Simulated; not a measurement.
# InGaP₂: the γ surface of a lattice plane, part 4 of 4

Aim: map the energy of InGaP2 (R3m, No. 160; 12 atoms in the cell) over two coordinates, and find its wells, ridges and stiffness.

DFT LDA, scalar-relativistic, plane waves, PAW.

## Step 16: Grid point (2/6, 5/6) of the map's two axes

File input.yaml:

```yaml
crystal:
  lattice:
    - [-1.9820002553, -3.4329251428, 0.0]
    - [1.9820002553, -3.4329251428, 0.0]
    - [0.9910001277, -4.0050793333, 19.5171696564]
  atoms:
    - { symbol: In, position: [0.910413336, 0.7760333399, 0.2687599921] }
    - { symbol: In, position: [0.1326355582, -0.1684111046, 0.6020933255] }
    - { symbol: In, position: [0.3548577804, -0.112855549, 0.9354266588] }
    - { symbol: Ga, position: [-0.2560095714, -0.6400239285, 0.7680287142] }
    - { symbol: Ga, position: [0.2995459842, 0.2488649604, 0.1013620475] }
    - { symbol: Ga, position: [0.5217682064, 0.304420516, 0.4346953808] }
    - { symbol: P, position: [0.7042282132, 0.260570533, 0.8873153604] }
    - { symbol: P, position: [0.2597837688, 0.1494594219, 0.2206486937] }
    - { symbol: P, position: [0.482005991, 0.2050149774, 0.5539820271] }
    - { symbol: P, position: [0.8673683556, 0.6684208889, 0.3978949333] }
    - { symbol: P, position: [0.0895905778, -0.2760235555, 0.7312282666] }
    - { symbol: P, position: [0.6451461333, 0.6128653334, 0.0645616] }
basis:
  ecutwfc: 420
kpoints:
  mp_grid: { grid: [8, 8, 2] }
hamiltonian:
  xc: lda
  pseudopotentials: { kind: paw, paw: { folder: soft_1 } }
scf:
  occupations: { method: gaussian, width: 0.05 }
output:
  forces: true
  stress: true
  eigenvalues: true
```

Command:

```sh
$ dft run input.yaml --threads 2 --pin off --max-ram 4096MiB --backend cpu --events-out ev --progress --plain --runs-dir out
```

What it wrote, shortened:

```text
Warning: <dir> the record states the generating functional pbe (its physics header spells it `PBE`), which answers neither for hamiltonian.xc's functional nor for the lda family's — results may be inconsistent (PPs are generated against a specific XC)
[...]
Warning: crystal.symmetry: narrowed to the stabiliser of the k-point mesh — unitary ops 2 → 1; excluded 1 operation that carries a point of the 8×8×2 mesh (shift [0, 0, 0]) off the mesh (the run samples exactly the mesh kpoints.mp_grid names, as under crystal.symmetry.detect: false, and [...]
Warning: RAYON_NUM_THREADS=2 ignored (pool sized by the plan → 2); use --threads N
[...]
Pseudopotentials: kind: paw
[...]
Fermi energy:    7.539122 eV
[...]
--- Forces (eV/Å), atoms counted from 1 ---
  atom   1  In    -0.03786597    -0.02187239    -0.04448702
  atom   2  In    -0.01067619    -0.00617946    -0.04280803
  atom   3  In    -0.53448368    -0.30855913     0.62056510
  atom   4  Ga    -0.03543304    -0.02044592    -0.05680101
  atom   5  Ga    -0.23358017    -0.13484600     0.03512608
  atom   6  Ga    -0.00784133    -0.00452257    -0.04278810
  atom   7  P     -0.00920185    -0.00535107     0.03525286
  atom   8  P      0.13020179     0.07519312     0.07451647
[...]
--- Stress (GPa, compression-positive) ---
       -0.578027      -0.443656       1.234345
       -0.443656      -0.066055       0.712347
        1.234345       0.712347      -0.664579
  P = ⅓ Tr σ = -0.4362 GPa (-4.362 kbar)
--- Band table (eV; the first three rows and the last of 68) ---
[...]
```

Run time: 1.9 min. Hardware: 2 threads of Arm Neoverse N1, shared host; peak memory 1 GiB.

On the map this point reads 31 meV/Å².

## Step 17: Changing settings: xc r2scan, ecutwfc left out

input.yaml: that of step 16 with these lines changed.

```diff
@@ -18,4 +18,2 @@
     - { symbol: P, position: [0.6451461333, 0.6128653334, 0.0645616] }
-basis:
-  ecutwfc: 420
 kpoints:
@@ -23,3 +21,3 @@
 hamiltonian:
-  xc: lda
+  xc: r2scan
   pseudopotentials: { kind: paw, paw: { folder: soft_1 } }
@@ -29,3 +27,3 @@
   forces: true
+  eigenvalues: true
   stress: true
-  eigenvalues: true
```

Command:

```sh
$ dft run input.yaml --threads 2 --pin off --max-ram 4096MiB --backend cpu --events-out ev --progress --plain --runs-dir out
```

What it wrote:

```text
Warning: crystal.symmetry: narrowed to the stabiliser of the k-point mesh — unitary ops 2 → 1; excluded 1 operation that carries a point of the 8×8×2 mesh (shift [0, 0, 0]) off the mesh (the run samples exactly the mesh kpoints.mp_grid names, as under crystal.symmetry.detect: false, and its converged state has the mesh's symmetry, not the crystal's; ε∞, the Born charges and the force constants of a linear response (`dielectric:` by the response, `phonons.method: dfpt`) are averaged over those of the crystal's operations that the state keeps within a tolerance, where `mesh_tensors`, `unaveraged_element` or `gamma_mean_max_change_ev_ang2` stands beside them; a row that `dielectric.field_direction` solves alone is averaged likewise, with nothing beside; a Γ-centred mesh of equal divisions is mapped onto itself by every operation and keeps the whole group, as does a half-shifted one under kpoints.further_shifts: images)
Warning: RAYON_NUM_THREADS=2 ignored (pool sized by the plan → 2); use --threads N
Engine: dft, aarch64-unknown-linux-gnu
Pseudopotentials: kind: paw
Pseudopotential: In, paw, valence charge 13, recommended cutoff 500 eV (meta_gga), <dir>
Pseudopotential: Ga, paw, valence charge 13, recommended cutoff 500 eV (meta_gga), <dir>
Pseudopotential: P, paw, valence charge 5, recommended cutoff 500 eV (meta_gga), <dir>
Functional definition: r2SCAN
  parameter k0 = 0.174
  parameter k1 = 0.065
  parameter a1 = 4.9479
  exchange = r2scan_x(k0 = k0, k1 = k1, a1 = a1)
  correlation = r2scan_c
Crystal: 12 atoms, lattice volume = 265.592 Å³
Basis set: ecut = 500 eV, 6757 PW (Γ), exchange–correlation on 120×120×600 points (64 copies of the dense FFT grid, shifted against one another)
Bands: 66, of which v1, the nominal top of the filled ones, is band 54 counted from 1 (53 counted from 0)
Symmetry: 1 space group operations
k-points: 68 of 128 (time reversal used)
Non-local potential: In, projectors of the file, l = 0: 2, l = 1: 2, l = 2: 2, l = 3: 1
Non-local potential: Ga, projectors of the file, l = 0: 2, l = 1: 2, l = 2: 3, l = 3: 1
Non-local potential: P, projectors of the file, l = 0: 2, l = 1: 2, l = 2: 1
PAW form: soft (Blöchl's): semilocal exchange-correlation on the pseudo side does not see the compensation charge
PAW frozen core: In, regenerated for the run's functional (the file was generated under x = pbe(κ = 0.804, μ = 0.2195149727645171), c = pbe(β = 0.06672455060314922))
PAW frozen core: Ga, regenerated for the run's functional (the file was generated under x = pbe(κ = 0.804, μ = 0.2195149727645171), c = pbe(β = 0.06672455060314922))
PAW frozen core: P, regenerated for the run's functional (the file was generated under x = pbe(κ = 0.804, μ = 0.2195149727645171), c = pbe(β = 0.06672455060314922))
PAW one-centre angular grid: In, 590 points (default); XC on 160 Gauss nodes
PAW one-centre angular grid: Ga, 590 points (default); XC on 160 Gauss nodes
PAW one-centre angular grid: P, 302 points (default); XC on 160 Gauss nodes
Initial density: superposition of atomic densities (chi_scale 0.1, normalization cell, long waves kept (reshape's long-wave potential 0.02 eV rms))
Initial wavefunctions: pseudopotential atomic-orbital guess
Functional: x = r2scan, c = r2scan; τ floored in thin density (d = 2e-4 eV/Å³)
SCF iter   1: F=—  HF=-32766.165847 eV  |F-HF|=—  |Δ(HF+E_count)|=         —  Δρ=4.31e-2  dr2=4.76e0  dr2_τ=1.37e-1  ethr=3.10e-3  ⟨swp⟩=8.6  Hψ=20724  notcnv=0  defer=15
preconditioner: auto → Resta (q_TF=auto, 2.348 Å⁻¹)  ε∞=3.8  [insulator: Δε(μ)=1.395 eV  Ē_g=14.184 eV  σ=0.050 eV  W_gap=1.00  n_scr=68 (ndim 8)  ℏωp=23.7 eV  f_vac=0.000  D(μ)=0.00/eV (n_scr^D=0)  ε∞_Penn≈3.8]
SCF iter   2: F=—  HF=-32765.766966 eV  |F-HF|=—  |Δ(HF+E_count)|=   3.99e-1  Δρ=2.45e-2  dr2=1.27e0  dr2_τ=7.49e-3  ethr=3.10e-3  ⟨swp⟩=2.2  Hψ=6351  notcnv=0  defer=326
SCF iter   3: F=—  HF=-32765.854380 eV  |F-HF|=—  |Δ(HF+E_count)|=   8.74e-2  Δρ=4.02e-3  dr2=7.33e-2  dr2_τ=1.55e-3  ethr=1.18e-3  ⟨swp⟩=3.0  Hψ=5812  notcnv=0  defer=122
automatic band count: iteration 3 solves 63 bands in place of 66: the levels show a gap, and the empty bands left out lie too high to hold charge; the band table lists the bands solved (type scf.n_extra_bands for more)
SCF iter   4: F=—  HF=-32765.855191 eV  |F-HF|=—  |Δ(HF+E_count)|=   8.11e-4  Δρ=1.21e-3  dr2=1.60e-2  dr2_τ=1.20e-4  ethr=6.79e-5  ⟨swp⟩=3.1  Hψ=8716  notcnv=0  defer=122
SCF iter   5: F=—  HF=-32765.853885 eV  |F-HF|=—  |Δ(HF+E_count)|=   1.31e-3  Δρ=7.49e-4  dr2=1.95e-3  dr2_τ=1.91e-5  ethr=1.48e-5  ⟨swp⟩=2.0  Hψ=8449  notcnv=0  defer=125
SCF iter   6: F=—  HF=-32765.854046 eV  |F-HF|=—  |Δ(HF+E_count)|=   1.62e-4  Δρ=2.21e-4  dr2=1.48e-4  dr2_τ=2.54e-6  ethr=1.80e-6  ⟨swp⟩=2.0  Hψ=8049  notcnv=0  defer=125
SCF iter   7: F=—  HF=-32765.854047 eV  |F-HF|=—  |Δ(HF+E_count)|=   6.24e-7  Δρ=6.17e-5  dr2=1.79e-5  dr2_τ=1.89e-7  ethr=1.37e-7  ⟨swp⟩=2.0  Hψ=7799  notcnv=0  defer=68
automatic band count: iteration 7 solves 62 bands in place of 63: the levels show a gap, and the empty bands left out lie too high to hold charge; the band table lists the bands solved (type scf.n_extra_bands for more)
SCF iter   8: F=—  HF=-32765.854054 eV  |F-HF|=—  |Δ(HF+E_count)|=   6.76e-6  Δρ=2.34e-5  dr2=1.21e-6  dr2_τ=4.16e-8  ethr=1.66e-8  ⟨swp⟩=2.0  Hψ=7803  notcnv=0  defer=68
SCF iter   9: F=—  HF=-32765.854055 eV  |F-HF|=—  |Δ(HF+E_count)|=   1.18e-6  Δρ=7.39e-6  dr2=1.35e-7  dr2_τ=2.53e-9  ethr=1.12e-9  ⟨swp⟩=2.0  Hψ=7802  notcnv=0  defer=68
SCF iter  10: F=-32765.854055 eV  HF=-32765.854055 eV  |F-HF|=1.65e-8  |Δ(HF+E_count)|=   8.25e-8  Δρ=2.10e-6  dr2=1.60e-8  dr2_τ=3.64e-10  ethr=9.26e-11  ⟨swp⟩=11.0  Hψ=19392  notcnv=0
SCF 1 converged in 10 iterations: F = -32765.854055 eV  dr2 = 1.60e-8
SCF converged after 10 iterations
Free energy (F): -32765.854055 eV
Harris-Foulkes:  -32765.854055 eV  (|F-HF|=1.65e-8)
Internal energy: -32765.854055 eV  (E = F + TS)
E sigma→0 (E₀):  -32765.854055 eV
Fermi energy:    7.805468 eV
--- Per-component energies (eV) ---
  E_band       = -356.775968
  E_kinetic    = 1406.628473
  E_local      = -8960.385835  (includes V_loc(G=0)·N_el)
  E_nonlocal   = 901.121894
  E_hartree    = 4641.213027
  E_xc         = -976.932284
  E_vxc        = -850.025300  (∫ρ·V_xc dr)
  E_paw        = -22127.899804  (= ΣΔE_a)
  E_vpaw       = -2182.358410  (= ΣTr[D̂ρ^β])
  E_aug_tail   = -0.000142  (compensation charges beyond the density's cutoff)
  E_vtau       = 45.814198  (kinetic-family band-sum trace: ∫τ·v_τ [+ j·A + Jᵃ·Aᵃ] dr)
  E_ewald      = -7649.991784
  E_core_change = 0.392399  (= ΣΔE_core)
  E_smearing   = -0.000000  (= −TS)
  E_closure    = -0.000000  (closes the sum)
  Σ components = -32765.854055   (vs F -32765.854055, Δ=0.00e0)
--- Forces (eV/Å), atoms counted from 1 ---
  atom   1  In    -0.03476122    -0.02007734    -0.02720411
  atom   2  In    -0.00937091    -0.00542067    -0.02452293
  atom   3  In    -0.53087694    -0.30649224     0.73600666
  atom   4  Ga    -0.03502359    -0.02021990    -0.06255233
  atom   5  Ga    -0.24211311    -0.13978502     0.05138653
  atom   6  Ga    -0.00658976    -0.00380505    -0.05008879
  atom   7  P     -0.02261046    -0.01306919    -0.02576955
  atom   8  P      0.13215780     0.07631787     0.02219229
  atom   9  P      0.00241513     0.00141323    -0.00413381
  atom  10  P      0.01832996     0.01057782     0.08027700
  atom  11  P     -0.02173850    -0.01255602     0.06467680
  atom  12  P      0.75016978     0.43311038    -0.76025615
  max |Σ_I F_I| component: 1.18e-5 eV/Å
--- Stress (GPa, compression-positive) ---
        2.481540      -0.483419       1.257016
       -0.483419       3.039630       0.725604
        1.257016       0.725604       2.446150
  P = ⅓ Tr σ = 2.6558 GPa (26.558 kbar)
--- Band table (eV; the first three rows and the last of 68) ---
  k-point 0: bands = ["-8.0791", "-7.9948", "-7.9942", "-7.9454", "-7.9153", "-7.9131", "-7.8612", "-7.8612", "-7.8451", "-7.7811", "-7.7808", "-7.7674", "-7.7609", "-7.6955", "-7.6894", "-7.6799", "-7.6722", "-7.6521", "-7.6069", "-7.5219", "-7.5129", "-7.5125", "-7.4790", "-7.4663", "-7.3729", "-7.3710", "-7.3285", "-7.3277", "-7.1880", "-7.1860", "-5.4783", "-5.1574", "-5.0315", "-4.1752", "-4.0427", "-3.3889", "0.7360", "2.0151", "2.2000", "4.7796", "4.9716", "5.9430", "5.9458", "6.1072", "6.1260", "6.2906", "6.2961", "6.8410", "6.9448", "7.0831", "7.1137", "7.1900", "7.3264", "7.3643", "8.5198", "8.9152", "9.0256", "9.5215", "10.1478", "10.3271", "11.3493", "11.4490"]
  k-point 1: bands = ["-8.0791", "-7.9948", "-7.9942", "-7.9454", "-7.9153", "-7.9131", "-7.8612", "-7.8612", "-7.8451", "-7.7811", "-7.7808", "-7.7674", "-7.7609", "-7.6955", "-7.6894", "-7.6799", "-7.6722", "-7.6521", "-7.6069", "-7.5219", "-7.5129", "-7.5125", "-7.4790", "-7.4663", "-7.3729", "-7.3710", "-7.3285", "-7.3277", "-7.1880", "-7.1860", "-5.4440", "-5.2954", "-4.8216", "-4.4787", "-3.6980", "-3.5421", "1.0259", "1.2375", "3.1826", "3.6526", "5.9394", "5.9493", "6.1016", "6.1099", "6.1859", "6.2244", "6.3200", "6.4864", "6.8807", "6.8867", "7.1015", "7.1693", "7.3205", "7.3306", "8.7264", "8.8745", "9.0384", "9.7178", "9.9905", "10.2950", "11.3431", "11.4384"]
  k-point 2: bands = ["-8.0791", "-8.0031", "-7.9895", "-7.9451", "-7.9166", "-7.9137", "-7.8695", "-7.8563", "-7.8450", "-7.7834", "-7.7804", "-7.7712", "-7.7597", "-7.7369", "-7.6881", "-7.6807", "-7.6527", "-7.6262", "-7.6106", "-7.5223", "-7.5157", "-7.4996", "-7.4821", "-7.4702", "-7.3743", "-7.3594", "-7.3354", "-7.3263", "-7.1941", "-7.1854", "-5.2916", "-5.0028", "-4.8259", "-4.0703", "-3.8263", "-3.2569", "0.8518", "1.8735", "2.3970", "4.3054", "4.6907", "4.8895", "5.1660", "5.4744", "5.6464", "5.8243", "5.9570", "6.0684", "6.2127", "6.3964", "6.6323", "6.8789", "7.0332", "7.1371", "9.4333", "9.6915", "9.8371", "10.2160", "10.5556", "10.9194", "11.1222", "11.3061"]
  k-point 67: bands = ["-8.0921", "-8.0501", "-7.9662", "-7.9561", "-7.9302", "-7.9117", "-7.9048", "-7.8572", "-7.8455", "-7.8329", "-7.8023", "-7.7969", "-7.7712", "-7.7375", "-7.6971", "-7.6826", "-7.6743", "-7.6036", "-7.5645", "-7.5469", "-7.5090", "-7.4698", "-7.4583", "-7.4422", "-7.3663", "-7.3288", "-7.3023", "-7.2937", "-7.2245", "-7.1526", "-3.4810", "-3.3308", "-3.1235", "-2.9454", "-2.7386", "-2.5188", "0.3763", "0.7239", "0.8077", "1.0908", "1.4204", "1.5207", "3.8727", "4.0703", "4.4715", "4.5307", "4.5925", "4.6595", "4.8564", "5.0732", "5.5578", "5.8380", "6.0518", "6.2353", "8.5971", "9.2246", "9.2693", "9.4295", "9.7302", "10.2129", "10.4066", "11.1066"]
```

Run time: 4.2 min. Hardware: 2 threads of Arm Neoverse N1, shared host; peak memory 1.6 GiB.

```csv
run,ending,energy change,pressure (GPa),gap (eV),force (eV/Å),cycles,time
step 16,converged,-,-0.4,0.53,1.09,10,1.9 min
variant,converged,not comparable,2.7,0.88,1.15,10,4.2 min
```

Total energies don't compare across a change of functional; the pressure goes from -0.4 to 2.7 GPa, the gap on the mesh goes from 0.53 to 0.88 eV and the largest force goes from 1.09 to 1.15 eV/Å. The cutoff changed too. Cost: 4.2 min against 1.9 min.

## Step 18: Point (1/6, 1/6) of the map's two axes

File input.yaml:

```yaml
crystal:
  lattice:
    - [-1.9820002553, -3.4329251428, 0.0]
    - [1.9820002553, -3.4329251428, 0.0]
    - [0.0, -1.1443083809, 19.5171696564]
  atoms:
    - { symbol: In, position: [0.955206668, 0.955206668, 0.2687599921] }
    - { symbol: In, position: [0.2329844458, 0.2329844458, 0.6020933255] }
    - { symbol: In, position: [0.5107622235, 0.5107622235, 0.9354266588] }
    - { symbol: Ga, position: [-0.1280047857, -0.1280047857, 0.7680287142] }
    - { symbol: Ga, position: [0.3164396587, 0.3164396587, 0.1013620475] }
    - { symbol: Ga, position: [0.5942174365, 0.5942174365, 0.4346953808] }
    - { symbol: P, position: [0.8521141066, 0.8521141066, 0.8873153604] }
    - { symbol: P, position: [0.296558551, 0.296558551, 0.2206486937] }
    - { symbol: P, position: [0.5743363288, 0.5743363288, 0.5539820271] }
    - { symbol: P, position: [0.9336841778, 0.9336841778, 0.3978949333] }
    - { symbol: P, position: [0.2114619556, 0.2114619556, 0.7312282666] }
    - { symbol: P, position: [0.6559064, 0.6559064, 0.0645616] }
basis:
  ecutwfc: 420
kpoints:
  mp_grid: { grid: [8, 8, 2] }
hamiltonian:
  xc: lda
  pseudopotentials: { kind: paw, paw: { folder: soft_1 } }
scf:
  occupations: { method: gaussian, width: 0.05 }
output:
  forces: true
  stress: true
  eigenvalues: true
```

Command:

```sh
$ dft run input.yaml --threads 2 --pin off --max-ram 4096MiB --backend cpu --events-out ev --progress --plain --runs-dir out
```

What it wrote, shortened:

```text
[...]
SCF converged after 10 iterations
Free energy (F): -31851.191166 eV
[...]
E sigma→0 (E₀):  -31851.191166 eV
Fermi energy:    7.545019 eV
[...]
--- Forces (eV/Å), atoms counted from 1 ---
  atom   1  In    -0.00000000    -0.03979409    -0.04151829
  atom   2  In    -0.00000000    -0.01931075    -0.03919814
  atom   3  In    -0.00000000    -0.60114069     0.60373818
[...]
  atom   5  Ga     0.00000000    -0.05104139     0.06708335
  atom   6  Ga     0.00000000    -0.00994049    -0.03819109
  atom   7  P      0.00000000    -0.09033276    -0.03127542
  atom   8  P      0.00000000     0.14278596     0.07931769
[...]
--- Stress (GPa, compression-positive) ---
       -0.177279      -0.000000       0.000000
       -0.000000      -0.437087       2.019663
        0.000000       2.019664      -0.383094
  P = ⅓ Tr σ = -0.3325 GPa (-3.325 kbar)
--- Band table (eV; the first three rows and the last of 42) ---
[...]
```

Run time: 71 s. Hardware: 2 threads of Arm Neoverse N1, shared host; peak memory 0.8 GiB.

That is 36 meV/Å² from the zero.

## Step 19: The map

10 points were computed, 26 more follow by symmetry. Energies in meV/Å², from the perfect crystal:

```
slide along a2 ↓, slide along a1 →  0/6  1/6  2/6  3/6  4/6  5/6
                               5/6   11   11   31   61   61   31
                               4/6   44   36   44   61   69   61
                               3/6   68   74   74   68   61   61
                               2/6   44   74   94   74   44   31
                               1/6   11   36   74   74   36   11
                               0/6    0   11   44   68   44   11
```

On the same grid, band gap on the k-mesh (eV):

```
slide along a2 ↓, slide along a1 →   0/6   1/6   2/6   3/6   4/6   5/6
                               5/6  0.64  0.64  0.53  0.05  0.05  0.53
                               4/6  0.51  0.58  0.51  0.05  0.07  0.05
                               3/6  0.18  0.25  0.25  0.18  0.05  0.05
                               2/6  0.51  0.25  0.07  0.25  0.51  0.53
                               1/6  0.64  0.58  0.25  0.25  0.58  0.64
                               0/6  0.68  0.64  0.51  0.18  0.51  0.64
```

The pressure (GPa) at each point:

```
slide along a2 ↓, slide along a1 →    0/6    1/6    2/6    3/6    4/6    5/6
                               5/6  −0.20  −0.20  −0.44  −0.62  −0.62  −0.44
                               4/6  −0.43  −0.33  −0.43  −0.62  −0.73  −0.62
                               3/6  −0.50  −0.31  −0.31  −0.50  −0.62  −0.62
                               2/6  −0.43  −0.31  −0.16  −0.31  −0.43  −0.44
                               1/6  −0.20  −0.33  −0.31  −0.31  −0.33  −0.20
                               0/6  −0.02  −0.20  −0.43  −0.50  −0.43  −0.20
```

Energy (meV/Å²) at eleven even steps along the easiest path on the interpolated surface, from (0/6, 0/6) of the map's two axes: 0, 3, 11, 25, 45, 63, 62, 37, 17, 5, 0.

## Step 20: Summary of results

What follows sums up all 4 parts. Changes of volume or cell count from the first structure of part 1.

| quantity | value |
| --- | --- |
| relaxed cell (conventional) | a = 3.964 Å, b = 3.964 Å, c = 19.517 Å, α = 90.00°, β = 90.00°, γ = 120.00° |
| space group (0.01 Å) | R3m (No. 160) |
| volume | 22.13 Å³/atom |
| lowest point | (0/6, 0/6) of the map's two axes, 0 meV/Å² |
| highest computed point | (2/6, 2/6) of the map's two axes, 94 meV/Å² above the lowest |
| band gap on the k-mesh (eV) | 0.05 at (3/6, 4/6) of the map's two axes to 0.68 at (0/6, 0/6) of the map's two axes; 0.68 at the lowest point |
| pressure (GPa) | −0.73 at (4/6, 4/6) of the map's two axes to −0.02 at (0/6, 0/6) of the map's two axes; −0.02 at the lowest point |
| time for all points | 17 min on 2 threads, shared host |
| step 7, run with xc_grid 3 (against step 6) | 0.0 meV/atom |
| step 12, run with occupations.method fermi_dirac, occupations.width 0.3, n_extra_bands 0 (against step 11) | refused |
| step 15, run with mp_grid.shift [0.5, 0.5, 0.5] (against step 14) | -0.9 meV/atom; the gap on the mesh goes from 0.64 to 1.13 eV |
| step 17, run with xc r2scan, ecutwfc left out (against step 16) | converged; the pressure goes from -0.4 to 2.7 GPa; the gap on the mesh goes from 0.53 to 0.88 eV |

**Reading.** The cell shrank by 6.3 % in volume on relaxing. The lowest computed point is at (0/6, 0/6) of the map's two axes, which is the perfect crystal itself. The grid shows no other well, apart from its symmetry copies. The highest computed point, (2/6, 2/6) of the map's two axes, lies 94 meV/Å² above the lowest. On the interpolated surface the easiest way out of the lowest well to its copy in the next cell or period passes a barrier of about 65 meV/Å². With the other coordinates free, the energies away from the reference would be the same or lower.

These are semilocal Kohn-Sham gaps, which aren't the measured quantity. Such gaps usually fall short of the measured ones. Spin-orbit coupling is left out, though the cell holds In; it can move the gap.
